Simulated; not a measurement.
# Ca: single points about a listed cell, part 2 of 2

How do energy, forces, pressure and gap of Ca change under random distortions, further strains and shifts, swapped elements, distortions that keep the symmetry, other functionals? Each case is one self-consistent run.

DFT PBEsol, scalar-relativistic, plane waves, PAW.

## 7. Functional and cell changed: r2SCAN

What differs from the listed cell: strain xx, yy, zz, yz, xz, xy = -1.3, -1.3, -1.3, +0.0, +0.0, +0.0 %.

Contents of input.yaml:

```yaml
crystal:
  lattice:
    - [3.4428502823, 0.0, 0.0]
    - [0.0, 3.4428502823, 0.0]
    - [0.0, 0.0, 3.4428502823]
  atoms:
    - { symbol: Ca, position: [0.0, 0.0, 0.0] }
basis:
  ecutwfc: 500
kpoints:
  mp_grid: { grid: [12, 12, 12] }
hamiltonian:
  xc: r2scan
scf:
  occupations: { method: gaussian, width: 0.1 }
output:
  forces: true
  stress: true
  eigenvalues: true
  populations: true
```

Started as:

```sh
$ dft run input.yaml --threads 1 --pin off --max-ram 1331MiB --backend cpu --events-out ev --progress --plain --runs-dir out
```

Standard output, shortened:

```text
Warning: RAYON_NUM_THREADS=1 ignored (pool sized by the plan → 1); use --threads N
[...]
Pseudopotentials: kind: paw
Pseudopotential: Ca, paw, valence charge 10, recommended cutoff 500 eV (meta_gga), Ca.paw
Functional definition: r2SCAN
[...]
Crystal: 1 atoms, lattice volume = 40.809 Å³
Basis set: ecut = 500 eV, 1021 PW (Γ), exchange–correlation on 108×108×108 points (64 copies of the dense FFT grid, shifted against one another)
Bands: 9, of which v1, the nominal top of the filled ones, is band 5 counted from 1 (4 counted from 0)
Symmetry: 48 space group operations
Space group: Pm-3m (ITA 221), of the structure as read, at distance tolerance 3.4e-5 Å
k-points: 84 of 1728
[...]
SCF iter   1: F=—  HF=-1821.242018 eV  |F-HF|=—  |Δ(HF+E_count)|=         —  Δρ=5.51e-3  dr2=1.73e-2  dr2_τ=1.57e-3  ethr=1.77e-3  ⟨swp⟩=5.7  Hψ=6213  notcnv=0
[...]
SCF iter   6: F=-1821.271199 eV  HF=-1821.271199 eV  |F-HF|=8.57e-9  |Δ(HF+E_count)|=   9.53e-8  Δρ=5.09e-6  dr2=1.21e-8  dr2_τ=4.40e-10  ethr=1.00e-9  ⟨swp⟩=5.1  Hψ=3782  notcnv=0
[...]
SCF converged after 6 iterations
Free energy (F): -1821.271199 eV
[...]
E sigma→0 (E₀):  -1821.269127 eV
Entropy (-TS):   -0.004145 eV (-4.145 meV/atom)
Fermi energy:    5.173546 eV
[...]
--- Forces (eV/Å), atoms counted from 1 ---
  atom   1  Ca     0.00000000     0.00000000     0.00000000
[...]
--- Stress (GPa, compression-positive) ---
        0.484080       0.000000       0.000000
       -0.000000       0.484080       0.000000
       -0.000000       0.000000       0.484080
  P = ⅓ Tr σ = 0.4841 GPa (4.841 kbar)
--- Band table (eV; the first three rows and the last of 84) ---
  k-point 0: bands = ["-38.7951", "-18.7853", "-18.7853", "-18.7853", "0.9885", "6.2297", "6.2297", "9.7939", "9.7939"]
[...]
--- Löwdin populations: 1 site ---
  site symbol       q [e]
     0     Ca      9.2147
  spilling = 0.078527 (of n_electrons = 10.000000)
```

Run time: 10 s. Hardware: 1 thread of an x86-64 CPU, shared host; peak memory 0.4 GiB.

Per atom:

```
atom  Löwdin electrons
 Ca1              9.21
```

The Löwdin counts miss 0.79 of the 10 electrons, which the atomic orbitals do not span, so they are no charges.

## 8. One element swapped, cell strained: Ca → Sr, first probe

What differs from the listed cell: Sr takes all sites of Ca, and lengths are scaled by 1.065 as a first guess of the size; strain xx, yy, zz, yz, xz, xy = +1.8, +1.8, +1.8, +0.0, +0.0, +0.0 %.

Contents of input.yaml:

```yaml
crystal:
  lattice:
    - [3.7824180525, 0.0, 0.0]
    - [0.0, 3.7824180525, 0.0]
    - [0.0, 0.0, 3.7824180525]
  atoms:
    - { symbol: Sr, position: [0.0, 0.0, 0.0] }
basis:
  ecutwfc: 420
kpoints:
  mp_grid: { grid: [6, 6, 6] }
hamiltonian:
  xc: pbesol
scf:
  occupations: { method: gaussian, width: 0.1 }
output:
  forces: true
  stress: true
  eigenvalues: true
```

Started as:

```sh
$ dft run input.yaml --threads 1 --pin off --max-ram 1331MiB --backend cpu --events-out ev --progress --plain --runs-dir out
```

Standard output, shortened:

```text
Warning: RAYON_NUM_THREADS=1 ignored (pool sized by the plan → 1); use --threads N
[...]
Pseudopotentials: kind: paw
Pseudopotential: Sr, paw, valence charge 10, recommended cutoff 420 eV (normal), Sr.paw
Functional definition: PBEsol
[...]
Crystal: 1 atoms, lattice volume = 54.114 Å³
Basis set: ecut = 420 eV, 1021 PW (Γ), exchange–correlation on 54×54×54 points (8 copies of the dense FFT grid, shifted against one another)
Bands: 9, of which v1, the nominal top of the filled ones, is band 5 counted from 1 (4 counted from 0)
Symmetry: 48 space group operations
Space group: Pm-3m (ITA 221), of the structure as read, at distance tolerance 3.8e-5 Å
k-points: 20 of 216
[...]
SCF iter   1: F=—  HF=-3491.825892 eV  |F-HF|=—  |Δ(HF+E_count)|=         —  Δρ=1.54e-3  dr2=2.13e-3  ethr=1.77e-3  ⟨swp⟩=6.8  Hψ=1570  notcnv=0
[...]
SCF iter   6: F=-3491.825972 eV  HF=-3491.825972 eV  |F-HF|=2.25e-10  |Δ(HF+E_count)|=   1.91e-8  Δρ=1.53e-6  dr2=5.25e-10  ethr=6.05e-10  ⟨swp⟩=4.2  Hψ=1034  notcnv=0
[...]
SCF converged after 6 iterations
Free energy (F): -3491.825972 eV
[...]
E sigma→0 (E₀):  -3491.822338 eV
Entropy (-TS):   -0.007267 eV (-7.267 meV/atom)
Fermi energy:    4.807515 eV
[...]
--- Forces (eV/Å), atoms counted from 1 ---
  atom   1  Sr    -0.00000000    -0.00000000     0.00000000
[...]
--- Stress (GPa, compression-positive) ---
       -0.030945      -0.000000       0.000000
       -0.000000      -0.030945       0.000000
        0.000000       0.000000      -0.030945
  P = ⅓ Tr σ = -0.0309 GPa (-0.309 kbar)
--- Band table (eV; the first three rows and the last of 20) ---
  k-point 0: bands = ["-31.7185", "-13.5645", "-13.5645", "-13.5645", "1.4592", "5.6227", "5.6227", "10.0991", "10.0991"]
[...]
```

Wall time 1.4 s (1 thread of an x86-64 CPU, shared host); peak memory 0.29 GiB.

## 9. One element swapped, cell strained: Ca → Sr

input.yaml, as its differences from that of step 8:

```diff
@@ -10,3 +10,3 @@
 kpoints:
-  mp_grid: { grid: [6, 6, 6] }
+  mp_grid: { grid: [12, 12, 12] }
 hamiltonian:
@@ -19 +19,2 @@
   eigenvalues: true
+  populations: true
```

Started as:

```sh
$ dft run input.yaml --threads 1 --pin off --max-ram 1331MiB --backend cpu --events-out ev --progress --plain --runs-dir out
```

Standard output, shortened:

```text
Warning: RAYON_NUM_THREADS=1 ignored (pool sized by the plan → 1); use --threads N
[...]
Pseudopotentials: kind: paw
Pseudopotential: Sr, paw, valence charge 10, recommended cutoff 420 eV (normal), Sr.paw
Functional definition: PBEsol
[...]
Crystal: 1 atoms, lattice volume = 54.114 Å³
Basis set: ecut = 420 eV, 1021 PW (Γ), exchange–correlation on 54×54×54 points (8 copies of the dense FFT grid, shifted against one another)
Bands: 9, of which v1, the nominal top of the filled ones, is band 5 counted from 1 (4 counted from 0)
Symmetry: 48 space group operations
Space group: Pm-3m (ITA 221), of the structure as read, at distance tolerance 3.8e-5 Å
k-points: 84 of 1728
[...]
SCF iter   1: F=—  HF=-3491.830904 eV  |F-HF|=—  |Δ(HF+E_count)|=         —  Δρ=1.63e-3  dr2=2.26e-3  ethr=1.77e-3  ⟨swp⟩=6.7  Hψ=6627  notcnv=0
[...]
SCF iter   6: F=-3491.831404 eV  HF=-3491.831404 eV  |F-HF|=7.36e-10  |Δ(HF+E_count)|=   2.18e-8  Δρ=1.74e-6  dr2=1.24e-9  ethr=5.43e-10  ⟨swp⟩=4.4  Hψ=4466  notcnv=0
[...]
SCF converged after 6 iterations
Free energy (F): -3491.831404 eV
[...]
E sigma→0 (E₀):  -3491.829872 eV
Entropy (-TS):   -0.003064 eV (-3.064 meV/atom)
Fermi energy:    4.928187 eV
[...]
--- Forces (eV/Å), atoms counted from 1 ---
  atom   1  Sr    -0.00000000    -0.00000000     0.00000000
[...]
--- Stress (GPa, compression-positive) ---
       -0.202197       0.000000       0.000000
        0.000000      -0.202197       0.000000
        0.000000       0.000000      -0.202197
  P = ⅓ Tr σ = -0.2022 GPa (-2.022 kbar)
--- Band table (eV; the first three rows and the last of 84) ---
  k-point 0: bands = ["-31.7158", "-13.5621", "-13.5621", "-13.5621", "1.4606", "5.6259", "5.6259", "10.1000", "10.1000"]
[...]
--- Löwdin populations: 1 site ---
  site symbol       q [e]
     0     Sr      9.2865
  spilling = 0.071354 (of n_electrons = 10.000000)
```

Run time: 5.1 s. Hardware: 1 thread of an x86-64 CPU, shared host; peak memory 0.34 GiB.

Per atom:

```
atom  Löwdin electrons
 Sr1              9.29
```

The Löwdin counts miss 0.71 of the 10 electrons, which the atomic orbitals do not span, so they are no charges.

## 10. A change within a subgroup

The change: strain xx, yy, zz, yz, xz, xy = +3.4, +4.2, +4.2, +4.0, +1.9, -1.9 %.

Contents of input.yaml:

```yaml
crystal:
  lattice:
    - [3.6062938318, -0.067679933, 0.067679933]
    - [-0.067679933, 3.6365055957, 0.1395462536]
    - [0.067679933, 0.1395462536, 3.6365055957]
  atoms:
    - { symbol: Ca, position: [0.0, 0.0, 0.0] }
basis:
  ecutwfc: 420
kpoints:
  mp_grid: { grid: [10, 10, 10] }
hamiltonian:
  xc: pbesol
scf:
  occupations: { method: gaussian, width: 0.1 }
output:
  forces: true
  stress: true
  eigenvalues: true
```

Started as:

```sh
$ dft run input.yaml --threads 1 --pin off --max-ram 1331MiB --backend cpu --events-out ev --progress --plain --runs-dir out
```

Standard output, shortened:

```text
Warning: RAYON_NUM_THREADS=1 ignored (pool sized by the plan → 1); use --threads N
[...]
Pseudopotentials: kind: paw
Pseudopotential: Ca, paw, valence charge 10, recommended cutoff 420 eV (normal), Ca.paw
Functional definition: PBEsol
[...]
Crystal: 1 atoms, lattice volume = 47.585 Å³
Basis set: ecut = 420 eV, 923 PW (Γ), exchange–correlation on 50×50×50 points (8 copies of the dense FFT grid, shifted against one another)
Bands: 9, of which v1, the nominal top of the filled ones, is band 5 counted from 1 (4 counted from 0)
Symmetry: 4 space group operations
Space group: C2/m (ITA 12), of the structure as read, at distance tolerance 3.6e-5 Å
k-points: 282 of 1000
[...]
SCF iter   1: F=—  HF=-1793.324395 eV  |F-HF|=—  |Δ(HF+E_count)|=         —  Δρ=3.10e-3  dr2=6.61e-3  ethr=1.77e-3  ⟨swp⟩=5.6  Hψ=20472  notcnv=0
[...]
SCF iter   6: F=-1793.323157 eV  HF=-1793.323157 eV  |F-HF|=1.68e-10  |Δ(HF+E_count)|=   1.48e-8  Δρ=8.29e-7  dr2=3.80e-10  ethr=3.06e-10  ⟨swp⟩=2.2  Hψ=9010  notcnv=0
[...]
SCF converged after 6 iterations
Free energy (F): -1793.323157 eV
[...]
E sigma→0 (E₀):  -1793.319952 eV
Entropy (-TS):   -0.006410 eV (-6.410 meV/atom)
Fermi energy:    4.025101 eV
[...]
--- Forces (eV/Å), atoms counted from 1 ---
  atom   1  Ca     0.00000000     0.00000000     0.00000000
[...]
--- Stress (GPa, compression-positive) ---
       -1.131908      -0.277794       0.277794
       -0.277794      -1.477587       0.560144
        0.277794       0.560144      -1.477587
  P = ⅓ Tr σ = -1.3624 GPa (-13.624 kbar)
--- Band table (eV; the first three rows and the last of 282) ---
  k-point 0: bands = ["-38.2160", "-19.2022", "-19.2009", "-19.1961", "0.2958", "4.8385", "4.8613", "7.7124", "7.7658"]
[...]
```

Wall time 11 s (1 thread of an x86-64 CPU, shared host); peak memory 0.41 GiB.

## 11. Results

The summary covers parts 1 to 2.

| step | case | energy (meV/atom) | pressure (GPa) | largest force (eV/Å) | gap on the mesh (eV) |
| --- | --- | --- | --- | --- | --- |
| 2 | a distortion of lower symmetry | +0.0 | 0.8 | 0.00 | 0.00 |
| 3 | a change within the space group | -3.8 | -0.4 | 0.00 | 0.00 |
| 4 | a distortion that keeps the symmetry | -4.9 | 0.4 | 0.00 | 0.00 |
| 5 | a change within a subgroup | -26.1 | -1.3 | 0.00 | 0.00 |
| 6 | random moves and strain, cell strained | +23.6* | -1.3 | 0.00 | 0.00 |
| 7 | functional and cell changed: r2SCAN | n/a | 0.5 | 0.00 | 0.00 |
| 9 | one element swapped, cell strained: Ca → Sr | n/a | -0.2 | 0.00 | 0.00 |
| 10 | a change within a subgroup | +14.3* | -1.4 | 0.00 | 0.00 |

Energies are counted from step 2, with the smearing taken to zero; a star marks another k mesh, which can shift energies by itself, so starred rows don't rank against the others. Other atoms or functionals have another zero of energy (n/a). A gap of 0.00 means none on the mesh at this level.

With one atom in the cell, moving it shifts the whole crystal, so no force arises from that. The distorted cells of the listed formula and level show no gap on the mesh.
